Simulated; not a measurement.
**FeNH (singlet): PBE0, B3LYP over a scan of the distance Fe1–N2, def2-SVP**

Aim: run FeNH (singlet) with these functionals over a scan of the distance Fe1–N2, and hold them against the top wave-function level at the same points.

Computed with an electronic-structure code, Gaussian basis. Level: def2-SVP, all electrons in the functionals.

The runs, in order: PBE0, B3LYP, at 1.227 Å; 1.380 Å; 1.554 Å; 1.720 Å; 1.889 Å; 2.185 Å; 2.521 Å; 2.893 Å; 3.484 Å; 4.199 Å; 5.181 Å.

45 further runs of the same task are left out: 12 for a known fault of the program, 1 for a mislabelled method, 26 that didn't finish, 6 set aside as unsound or not needed.

## (1) The geometry

The geometry derives from a PBE0/def2-TZVP stationary point (not a proven minimum). One bond is set to the value named and the two fragments are kept rigid.

3 atoms, charge 0, spin multiplicity 1.

Atoms are counted from 1 here; the program's logs count them from 0.

Bond lengths: Fe1–N2 1.554 Å, N2–H3 1.019 Å. Angles: Fe1–N2–H3 180.0°.

Coordinates:

```
Fe    0.0000    0.0000    1.3756
N     0.0000    0.0000   -0.1782
H     0.0000    0.0000   -1.1974
```

No dispersion term is added. B3LYP takes the VWN-RPA correlation.

The geometry shown and the zero of energy belong to the point 1.554 Å. The yardstick, UCCSD(T), and other wave-function levels (R restricted, U unrestricted, valence and pair active spaces) come from earlier runs.

## (2) PBE0, 1.227 Å

The input, in.yaml:

```yaml
crystal:
  periodic: [false, false, false]
  atoms:
    - {symbol: Fe, position_ang: [0.000000, 0.000000, 1.157733]}
    - {symbol: N, position_ang: [0.000000, 0.000000, -0.069267]}
    - {symbol: H, position_ang: [0.000000, 0.000000, -1.088465]}
basis:
  gaussian: {orbitals: def2-SVP}
magnetization: {spin_polarized: true, initial_magnetization: 0}
hamiltonian: {xc: {name: PBE0}}
output: {orbitals: {seedname: orbitals}}
```

Launch:

```sh
$ dft run in.yaml --threads 1 --pin off --events-out ev --progress --plain --max-ram 2393MiB
```

Standard output (excerpt; [...] marks lines left out):

```text
Functional definition: PBE0
  name "PBE0"
  cite "Adamo & Barone, J. Chem. Phys. 110, 6158 (1999) doi:10.1063/1.478522"
  cite "Perdew, Burke & Ernzerhof, Phys. Rev. Lett. 77, 3865 (1996) doi:10.1103/PhysRevLett.77.3865"
  parent pbe
[...]
530 factors; integrals over basis functions are off by at most 1.3e-3 eV
[...]
mean field -35870.52686848 eV, -1318.2175485002 hartree, gradient 3.0e-5 eV, S^2 0.893221; 11 other end points of the search recorded, 0 dependent functions left out
reference -35870.52689931 eV, -1318.2175496333 hartree; 17, 17 occupied and 33, 33 virtual orbitals, 530 factors
Total energy: -35870.52689931 eV, -1318.2175496333 hartree
```

Run time: 6.5 s. Hardware: 1 thread of Intel Xeon 6975P-C, shared host.

From the report: ⟨S²⟩ of the determinant 0.893 (pure singlet: 0.00). The determinant is far from a pure spin state, so its energy mixes those of several spin states (harmless only where they are near-degenerate, as at dissociation).

## (3) PBE0, 1.380 Å

The input, in.yaml:

```yaml
crystal:
  periodic: [false, false, false]
  atoms:
    - {symbol: Fe, position_ang: [0.000000, 0.000000, 1.259733]}
    - {symbol: N, position_ang: [0.000000, 0.000000, -0.120267]}
    - {symbol: H, position_ang: [0.000000, 0.000000, -1.139465]}
basis:
  gaussian: {orbitals: def2-SVP}
magnetization: {spin_polarized: true, initial_magnetization: 0}
hamiltonian: {xc: {name: PBE0}}
output: {forces: true, orbitals: {seedname: orbitals}}
```

The command is unchanged.

Standard output:

```text
Functional definition: PBE0
  name "PBE0"
  cite "Adamo & Barone, J. Chem. Phys. 110, 6158 (1999) doi:10.1063/1.478522"
  cite "Perdew, Burke & Ernzerhof, Phys. Rev. Lett. 77, 3865 (1996) doi:10.1103/PhysRevLett.77.3865"
  parent pbe
  parameter a = 0.25
  parameter kappa = 0.804
  parameter beta = 0.06672455060314922
  exchange = (1 - a)*pbe_x(kappa = kappa, mu = beta*pi^2/3) + a*exact_x
  correlation = pbe_c(beta = beta)
530 factors; integrals over basis functions are off by at most 1.3e-3 eV
mean field evaluation 1: about -35867.0113 eV, gradient 4.3e1 eV
mean field evaluation 2: about -35692.7332 eV, gradient 1.7e2 eV
mean field evaluation 4: about -35864.9176 eV, gradient 5.5e1 eV
mean field evaluation 8: about -35873.7470 eV, gradient 1.0e-3 eV
mean field evaluation 16: about -35873.8589 eV, gradient 1.4e0 eV
mean field evaluation 32: about -35874.1920 eV, gradient 3.3e0 eV
mean field evaluation 64: about -35874.1207 eV, gradient 7.3e-3 eV
mean field evaluation 96: about -35874.1383 eV, gradient 4.1e-1 eV
mean field evaluation 128: about -35873.7470 eV, gradient 1.5e-2 eV
mean field evaluation 160: about -35873.6659 eV, gradient 6.9e-2 eV
mean field evaluation 192: about -35872.0511 eV, gradient 1.9e1 eV
mean field -35874.44916977 eV, -1318.3616904140 hartree, gradient 5.1e-6 eV, S^2 1.269671; 18 other end points of the search recorded, 0 dependent functions left out
the calculation of the forces begins
reference -35874.44920049 eV, -1318.3616915431 hartree; 17, 17 occupied and 33, 33 virtual orbitals, 530 factors
Total energy: -35874.44920049 eV, -1318.3616915431 hartree
Atom 0 at     0.000000     0.000000     1.259733 Å, force     0.000000     0.000000    14.567127 eV/Å
Atom 1 at     0.000000     0.000000    -0.120267 Å, force    -0.000000    -0.000000   -14.078725 eV/Å
Atom 2 at     0.000000     0.000000    -1.139465 Å, force     0.000000     0.000000    -0.488402 eV/Å
Dipole moment:    -0.000000     0.000000     0.311766 e Å
```

Wall time 12 s (1 thread of Intel Xeon 6975P-C, shared host).

From the report: ⟨S²⟩ of the determinant 1.270 (pure singlet: 0.00). The determinant is far from a pure spin state, so its energy mixes those of several spin states (harmless only where they are near-degenerate, as at dissociation).

## (4) PBE0, 1.554 Å

The input, in.yaml:

```yaml
crystal:
  periodic: [false, false, false]
  atoms:
    - {symbol: Fe, position_ang: [0.000000, 0.000000, 1.375554]}
    - {symbol: N, position_ang: [0.000000, 0.000000, -0.178178]}
    - {symbol: H, position_ang: [0.000000, 0.000000, -1.197376]}
basis:
  gaussian: {orbitals: def2-SVP}
magnetization: {spin_polarized: true, initial_magnetization: 0}
hamiltonian: {xc: {name: PBE0}}
output: {forces: true, orbitals: {seedname: orbitals}}
```

Same command.

Standard output:

```text
Functional definition: PBE0
  name "PBE0"
  cite "Adamo & Barone, J. Chem. Phys. 110, 6158 (1999) doi:10.1063/1.478522"
  cite "Perdew, Burke & Ernzerhof, Phys. Rev. Lett. 77, 3865 (1996) doi:10.1103/PhysRevLett.77.3865"
  parent pbe
  parameter a = 0.25
  parameter kappa = 0.804
  parameter beta = 0.06672455060314922
  exchange = (1 - a)*pbe_x(kappa = kappa, mu = beta*pi^2/3) + a*exact_x
  correlation = pbe_c(beta = beta)
530 factors; integrals over basis functions are off by at most 7.6e-4 eV
mean field evaluation 1: about -35868.2740 eV, gradient 4.2e1 eV
mean field evaluation 2: about -35691.0887 eV, gradient 1.6e2 eV
mean field evaluation 4: about -35852.9230 eV, gradient 8.5e1 eV
mean field evaluation 8: about -35874.5151 eV, gradient 1.6e-2 eV
mean field evaluation 16: about -35874.6311 eV, gradient 1.2e-2 eV
mean field evaluation 32: about -35875.6698 eV, gradient 9.7e-6 eV
mean field evaluation 64: about -35874.6903 eV, gradient 5.5e-4 eV
mean field evaluation 96: about -35875.6045 eV, gradient 7.2e-1 eV
mean field evaluation 128: about -35875.4642 eV, gradient 6.4e-3 eV
mean field evaluation 160: about -35874.4697 eV, gradient 7.1e-1 eV
mean field evaluation 192: about -35875.6174 eV, gradient 6.8e-3 eV
mean field evaluation 224: about -35875.5541 eV, gradient 1.0e0 eV
mean field evaluation 256: about -35875.4315 eV, gradient 1.0e0 eV
mean field -35875.66979878 eV, -1318.4065477029 hartree, gradient 1.2e-5 eV, S^2 1.712175; 19 other end points of the search recorded, 0 dependent functions left out
the calculation of the forces begins
reference -35875.66983402 eV, -1318.4065489980 hartree; 17, 17 occupied and 33, 33 virtual orbitals, 530 factors
Total energy: -35875.66983402 eV, -1318.4065489980 hartree
Atom 0 at     0.000000     0.000000     1.375554 Å, force     0.000002    -0.000005     1.910236 eV/Å
Atom 1 at     0.000000     0.000000    -0.178178 Å, force    -0.000002     0.000004    -1.863887 eV/Å
Atom 2 at     0.000000     0.000000    -1.197376 Å, force     0.000001     0.000001    -0.046349 eV/Å
Dipole moment:     0.000000    -0.000001     0.387565 e Å
```

Run time: 18 s. Hardware: 1 thread of Intel Xeon 6975P-C, shared host.

From the report: ⟨S²⟩ of the determinant 1.712 (pure singlet: 0.00). The determinant is far from a pure spin state, so its energy mixes those of several spin states (harmless only where they are near-degenerate, as at dissociation).

The fields below are evaluated on a grid from the run's orbitals.

Frontier orbitals at PBE0/def2-SVP (alpha spin), with the share of their density that lies nearest to each atom:

| orbital | energy (eV) | lies on |
| --- | --- | --- |
| HOMO | -5.00 | Fe1 91 %; N2 7 % |
| LUMO | -1.40 | Fe1 85 %; H3 8 %; N2 7 % |

ELF in a plane through or near 3 of the atoms.

Values, 10 rows by 14 columns:
```
0.00 0.00 0.00 0.00 0.00 0.00 0.00 0.01 0.04 0.11 0.09 0.03 0.00 0.00
0.00 0.00 0.00 0.00 0.00 0.00 0.02 0.06 0.16 0.30 0.29 0.24 0.09 0.00
0.00 0.00 0.00 0.00 0.01 0.04 0.22 0.32 0.23 0.28 0.22 0.12 0.19 0.03
0.00 0.00 0.00 0.17 0.48 0.37 0.62 0.76 0.20 0.26 0.18 0.04 0.06 0.13
0.00 0.00 0.01 0.78 0.96 0.94 0.65 0.77 0.24 0.70 0.47 0.01 0.01 0.17
0.00 0.00 0.02 0.87 0.98 0.99 0.45 0.52 0.37 0.30 0.71 0.02 0.01 0.17
0.00 0.00 0.00 0.51 0.84 0.74 0.74 0.84 0.18 0.53 0.20 0.02 0.02 0.16
0.00 0.00 0.00 0.02 0.10 0.13 0.42 0.54 0.25 0.26 0.17 0.06 0.14 0.08
0.00 0.00 0.00 0.00 0.00 0.02 0.13 0.21 0.19 0.26 0.22 0.19 0.18 0.02
0.00 0.00 0.00 0.00 0.00 0.00 0.00 0.02 0.11 0.29 0.29 0.13 0.02 0.00
```
The map spans 8.0 Å across and 5.2 Å up, centred on the molecule. Atoms in the plane (x, y in Å): Fe1 (1.4, 0.0), N2 (-0.2, 0.0), H3 (-1.2, 0.0).

On the surface of density 0.002 e/bohr³ the electrostatic potential runs from -1.22 V near N2 to 4.45 V near Fe1.

The spin density lies nearest to Fe1 72 % (beta excess); N2 25 %.

## (5) PBE0, 1.720 Å

The input, in.yaml:

```yaml
crystal:
  periodic: [false, false, false]
  atoms:
    - {symbol: Fe, position_ang: [0.000000, 0.000000, -1.486399]}
    - {symbol: N, position_ang: [0.000000, 0.000000, 0.233601]}
    - {symbol: H, position_ang: [0.000000, 0.000000, 1.252799]}
basis:
  gaussian: {orbitals: def2-SVP}
magnetization: {spin_polarized: true, initial_magnetization: 0}
hamiltonian: {xc: {name: PBE0}}
output: {orbitals: {seedname: orbitals}}
```

The command is unchanged.

Standard output (excerpt; [...] marks lines left out):

```text
Functional definition: PBE0
  name "PBE0"
  cite "Adamo & Barone, J. Chem. Phys. 110, 6158 (1999) doi:10.1063/1.478522"
  cite "Perdew, Burke & Ernzerhof, Phys. Rev. Lett. 77, 3865 (1996) doi:10.1103/PhysRevLett.77.3865"
  parent pbe
[...]
530 factors; integrals over basis functions are off by at most 7.9e-4 eV
[...]
mean field -35875.65719561 eV, -1318.4060845448 hartree, gradient 6.3e-6 eV, S^2 2.439772; 17 other end points of the search recorded, 0 dependent functions left out
reference -35875.65723096 eV, -1318.4060858440 hartree; 17, 17 occupied and 33, 33 virtual orbitals, 530 factors
Total energy: -35875.65723096 eV, -1318.4060858440 hartree
```

Wall time 16 s (1 thread of Intel Xeon 6975P-C, shared host).

From the report: ⟨S²⟩ of the determinant 2.440 (pure singlet: 0.00). The determinant is far from a pure spin state, so its energy mixes those of several spin states (harmless only where they are near-degenerate, as at dissociation).

From 1.554 Å: +0.3 kcal/mol.

## (6) PBE0, 1.889 Å

The input, in.yaml:

```yaml
crystal:
  periodic: [false, false, false]
  atoms:
    - {symbol: Fe, position_ang: [0.000000, 0.000000, 1.599066]}
    - {symbol: N, position_ang: [0.000000, 0.000000, -0.289934]}
    - {symbol: H, position_ang: [0.000000, 0.000000, -1.309132]}
basis:
  gaussian: {orbitals: def2-SVP}
magnetization: {spin_polarized: true, initial_magnetization: 0}
hamiltonian: {xc: {name: PBE0}}
output: {orbitals: {seedname: orbitals}}
```

The command is unchanged.

Standard output (excerpt; [...] marks lines left out):

```text
Functional definition: PBE0
  name "PBE0"
  cite "Adamo & Barone, J. Chem. Phys. 110, 6158 (1999) doi:10.1063/1.478522"
  cite "Perdew, Burke & Ernzerhof, Phys. Rev. Lett. 77, 3865 (1996) doi:10.1103/PhysRevLett.77.3865"
  parent pbe
[...]
530 factors; integrals over basis functions are off by at most 8.3e-4 eV
[...]
mean field -35875.29162250 eV, -1318.3926499808 hartree, gradient 2.2e-6 eV, S^2 2.701984; 17 other end points of the search recorded, 0 dependent functions left out
reference -35875.29165755 eV, -1318.3926512688 hartree; 17, 17 occupied and 33, 33 virtual orbitals, 530 factors
Total energy: -35875.29165755 eV, -1318.3926512688 hartree
```

It took 24 s on 1 thread of Intel Xeon 6975P-C, shared host.

From the report: ⟨S²⟩ of the determinant 2.702 (pure singlet: 0.00). The determinant is far from a pure spin state, so its energy mixes those of several spin states (harmless only where they are near-degenerate, as at dissociation).

From 1.554 Å: +8.7 kcal/mol.

## (7) PBE0, 2.185 Å

The input, in.yaml:

```yaml
crystal:
  periodic: [false, false, false]
  atoms:
    - {symbol: Fe, position_ang: [0.000000, 0.000000, 1.796399]}
    - {symbol: N, position_ang: [0.000000, 0.000000, -0.388601]}
    - {symbol: H, position_ang: [0.000000, 0.000000, -1.407799]}
basis:
  gaussian: {orbitals: def2-SVP}
magnetization: {spin_polarized: true, initial_magnetization: 0}
hamiltonian: {xc: {name: PBE0}}
output: {orbitals: {seedname: orbitals}}
```

Launched as before.

Standard output (excerpt; [...] marks lines left out):

```text
Functional definition: PBE0
  name "PBE0"
  cite "Adamo & Barone, J. Chem. Phys. 110, 6158 (1999) doi:10.1063/1.478522"
  cite "Perdew, Burke & Ernzerhof, Phys. Rev. Lett. 77, 3865 (1996) doi:10.1103/PhysRevLett.77.3865"
  parent pbe
[...]
530 factors; integrals over basis functions are off by at most 8.5e-4 eV
[...]
mean field -35874.45576291 eV, -1318.3619327075 hartree, gradient 3.0e-6 eV, S^2 2.907237; 14 other end points of the search recorded, 0 dependent functions left out
reference -35874.45579758 eV, -1318.3619339815 hartree; 17, 17 occupied and 33, 33 virtual orbitals, 530 factors
Total energy: -35874.45579758 eV, -1318.3619339815 hartree
```

Wall time 26 s (1 thread of Intel Xeon 6975P-C, shared host).

From the report: ⟨S²⟩ of the determinant 2.907 (pure singlet: 0.00). The determinant is far from a pure spin state, so its energy mixes those of several spin states (harmless only where they are near-degenerate, as at dissociation).

From 1.554 Å: +28.0 kcal/mol.

## (8) PBE0, 2.521 Å

The input, in.yaml:

```yaml
crystal:
  periodic: [false, false, false]
  atoms:
    - {symbol: Fe, position_ang: [0.000000, 0.000000, 2.020399]}
    - {symbol: N, position_ang: [0.000000, 0.000000, -0.500601]}
    - {symbol: H, position_ang: [0.000000, 0.000000, -1.519799]}
basis:
  gaussian: {orbitals: def2-SVP}
magnetization: {spin_polarized: true, initial_magnetization: 0}
hamiltonian: {xc: {name: PBE0}}
output: {orbitals: {seedname: orbitals}}
```

Same command.

Standard output (excerpt; [...] marks lines left out):

```text
Functional definition: PBE0
  name "PBE0"
  cite "Adamo & Barone, J. Chem. Phys. 110, 6158 (1999) doi:10.1063/1.478522"
  cite "Perdew, Burke & Ernzerhof, Phys. Rev. Lett. 77, 3865 (1996) doi:10.1103/PhysRevLett.77.3865"
  parent pbe
[...]
532 factors; integrals over basis functions are off by at most 8.6e-4 eV
[...]
mean field -35873.70446991 eV, -1318.3343231989 hartree, gradient 8.9e-7 eV, S^2 2.972378; 32 other end points of the search recorded, 0 dependent functions left out
reference -35873.70450424 eV, -1318.3343244607 hartree; 17, 17 occupied and 33, 33 virtual orbitals, 532 factors
Total energy: -35873.70450424 eV, -1318.3343244607 hartree
```

It took 69 s on 1 thread of Intel Xeon 6975P-C, shared host.

From the report: ⟨S²⟩ of the determinant 2.972 (pure singlet: 0.00). The determinant is far from a pure spin state, so its energy mixes those of several spin states (harmless only where they are near-degenerate, as at dissociation).

From 1.554 Å: +45.3 kcal/mol.

## (9) PBE0, 2.893 Å

The input, in.yaml:

```yaml
crystal:
  periodic: [false, false, false]
  atoms:
    - {symbol: Fe, position_ang: [0.000000, 0.000000, 2.268399]}
    - {symbol: N, position_ang: [0.000000, 0.000000, -0.624601]}
    - {symbol: H, position_ang: [0.000000, 0.000000, -1.643799]}
basis:
  gaussian: {orbitals: def2-SVP}
magnetization: {spin_polarized: true, initial_magnetization: 0}
hamiltonian: {xc: {name: PBE0}}
output: {orbitals: {seedname: orbitals}}
```

Launched as before.

Standard output (excerpt; [...] marks lines left out):

```text
Functional definition: PBE0
  name "PBE0"
  cite "Adamo & Barone, J. Chem. Phys. 110, 6158 (1999) doi:10.1063/1.478522"
  cite "Perdew, Burke & Ernzerhof, Phys. Rev. Lett. 77, 3865 (1996) doi:10.1103/PhysRevLett.77.3865"
  parent pbe
[...]
530 factors; integrals over basis functions are off by at most 8.6e-4 eV
[...]
mean field -35873.40124795 eV, -1318.3231799976 hartree, gradient 2.3e-6 eV, S^2 3.007449; 16 other end points of the search recorded, 0 dependent functions left out
reference -35873.40127923 eV, -1318.3231811471 hartree; 17, 17 occupied and 33, 33 virtual orbitals, 530 factors
Total energy: -35873.40127923 eV, -1318.3231811471 hartree
```

Run time: 45 s. Hardware: 1 thread of Intel Xeon 6975P-C, shared host.

From the report: ⟨S²⟩ of the determinant 3.007 (pure singlet: 0.00). The determinant is far from a pure spin state, so its energy mixes those of several spin states (harmless only where they are near-degenerate, as at dissociation).

From 1.554 Å: +52.3 kcal/mol.

Orbitals, density, ELF and potential are computed afterwards from the orbital file.

Frontier orbitals at PBE0/def2-SVP (alpha spin), with the share of their density that lies nearest to each atom:

| orbital | energy (eV) | lies on |
| --- | --- | --- |
| HOMO-1 | -5.56 | Fe1 100 % |
| HOMO | -4.69 | Fe1 98 % |
| LUMO | -2.75 | N2 88 %; H3 11 % |

ELF in a plane through or near 3 of the atoms.

Values, 10 rows by 14 columns:
```
0.00 0.00 0.00 0.00 0.00 0.00 0.00 0.00 0.08 0.33 0.44 0.30 0.06 0.00
0.00 0.00 0.00 0.00 0.00 0.00 0.01 0.00 0.19 0.32 0.29 0.52 0.56 0.05
0.00 0.00 0.00 0.00 0.01 0.04 0.18 0.04 0.06 0.19 0.29 0.21 0.62 0.27
0.00 0.00 0.00 0.13 0.55 0.34 0.72 0.46 0.03 0.18 0.44 0.12 0.20 0.59
0.00 0.00 0.00 0.77 0.98 0.88 0.60 0.86 0.05 0.40 0.74 0.17 0.10 0.59
0.00 0.00 0.01 0.88 0.99 0.95 0.21 0.90 0.06 0.66 0.51 0.33 0.10 0.56
0.00 0.00 0.00 0.46 0.88 0.67 0.82 0.73 0.04 0.19 0.63 0.09 0.12 0.62
0.00 0.00 0.00 0.02 0.13 0.12 0.46 0.17 0.03 0.22 0.41 0.16 0.40 0.47
0.00 0.00 0.00 0.00 0.00 0.02 0.09 0.01 0.10 0.18 0.23 0.28 0.67 0.18
0.00 0.00 0.00 0.00 0.00 0.00 0.00 0.00 0.20 0.54 0.57 0.62 0.24 0.01
```
The map spans 9.7 Å across and 5.2 Å up, centred on the molecule. Atoms in the plane (x, y in Å): Fe1 (2.3, 0.0), N2 (-0.6, 0.0), H3 (-1.6, 0.0).

On the surface of density 0.002 e/bohr³ the electrostatic potential runs from -0.12 V near Fe1 to 2.09 V near H3.

The spin density lies nearest to Fe1 59 %; N2 38 % (beta excess).

## (10) PBE0, 3.484 Å

The input, in.yaml:

```yaml
crystal:
  periodic: [false, false, false]
  atoms:
    - {symbol: Fe, position_ang: [0.000000, 0.000000, 2.662399]}
    - {symbol: N, position_ang: [0.000000, 0.000000, -0.821601]}
    - {symbol: H, position_ang: [0.000000, 0.000000, -1.840799]}
basis:
  gaussian: {orbitals: def2-SVP}
magnetization: {spin_polarized: true, initial_magnetization: 0}
hamiltonian: {xc: {name: PBE0}}
output: {forces: true, orbitals: {seedname: orbitals}}
```

The command is unchanged.

Standard output:

```text
Functional definition: PBE0
  name "PBE0"
  cite "Adamo & Barone, J. Chem. Phys. 110, 6158 (1999) doi:10.1063/1.478522"
  cite "Perdew, Burke & Ernzerhof, Phys. Rev. Lett. 77, 3865 (1996) doi:10.1103/PhysRevLett.77.3865"
  parent pbe
  parameter a = 0.25
  parameter kappa = 0.804
  parameter beta = 0.06672455060314922
  exchange = (1 - a)*pbe_x(kappa = kappa, mu = beta*pi^2/3) + a*exact_x
  correlation = pbe_c(beta = beta)
530 factors; integrals over basis functions are off by at most 8.6e-4 eV
mean field evaluation 1: about -35744.3489 eV, gradient 1.5e2 eV
mean field evaluation 2: about -33871.5593 eV, gradient 5.6e2 eV
mean field evaluation 4: about -35785.0787 eV, gradient 1.0e2 eV
mean field evaluation 8: about -35785.1152 eV, gradient 1.0e2 eV
mean field evaluation 16: about -35863.8596 eV, gradient 2.3e1 eV
mean field evaluation 32: about -35871.9635 eV, gradient 8.8e-2 eV
mean field evaluation 64: about -35871.9669 eV, gradient 3.0e-5 eV
mean field evaluation 96: about -35871.9676 eV, gradient 6.3e-5 eV
mean field evaluation 128: about -35872.8258 eV, gradient 6.4e0 eV
mean field evaluation 160: about -35872.5914 eV, gradient 4.0e0 eV
mean field evaluation 192: about -35873.2266 eV, gradient 5.2e-1 eV
mean field evaluation 224: about -35819.8371 eV, gradient 7.4e1 eV
mean field evaluation 256: about -35871.9559 eV, gradient 1.0e0 eV
mean field evaluation 288: about -35871.9676 eV, gradient 4.3e-3 eV
mean field evaluation 320: about -35873.2257 eV, gradient 1.9e-1 eV
mean field evaluation 352: about -35873.1191 eV, gradient 6.8e-1 eV
mean field evaluation 384: about -35864.7022 eV, gradient 1.3e1 eV
mean field evaluation 416: about -35872.9590 eV, gradient 4.9e-3 eV
mean field evaluation 448: about -35873.2160 eV, gradient 6.7e-2 eV
mean field evaluation 480: about -35873.2240 eV, gradient 1.1e0 eV
mean field evaluation 512: about -35873.2397 eV, gradient 4.8e-2 eV
mean field -35873.24231760 eV, -1318.3173394148 hartree, gradient 3.6e-8 eV, S^2 3.013675; 18 other end points of the search recorded, 0 dependent functions left out
the calculation of the forces begins
reference -35873.24234945 eV, -1318.3173405855 hartree; 17, 17 occupied and 33, 33 virtual orbitals, 530 factors
Total energy: -35873.24234945 eV, -1318.3173405855 hartree
Atom 0 at     0.000000     0.000000     2.662399 Å, force     0.000000    -0.000000    -0.166007 eV/Å
Atom 1 at     0.000000     0.000000    -0.821601 Å, force    -0.000000     0.000000     1.261588 eV/Å
Atom 2 at     0.000000     0.000000    -1.840799 Å, force     0.000000    -0.000000    -1.095581 eV/Å
Dipole moment:    -0.000000    -0.000000    -0.499931 e Å
```

Wall time 73 s (1 thread of Intel Xeon 6975P-C, shared host).

From the report: ⟨S²⟩ of the determinant 3.014 (pure singlet: 0.00). The determinant is far from a pure spin state, so its energy mixes those of several spin states (harmless only where they are near-degenerate, as at dissociation).

From 1.554 Å: +56.0 kcal/mol.

(Continued in part 2 of 3.)
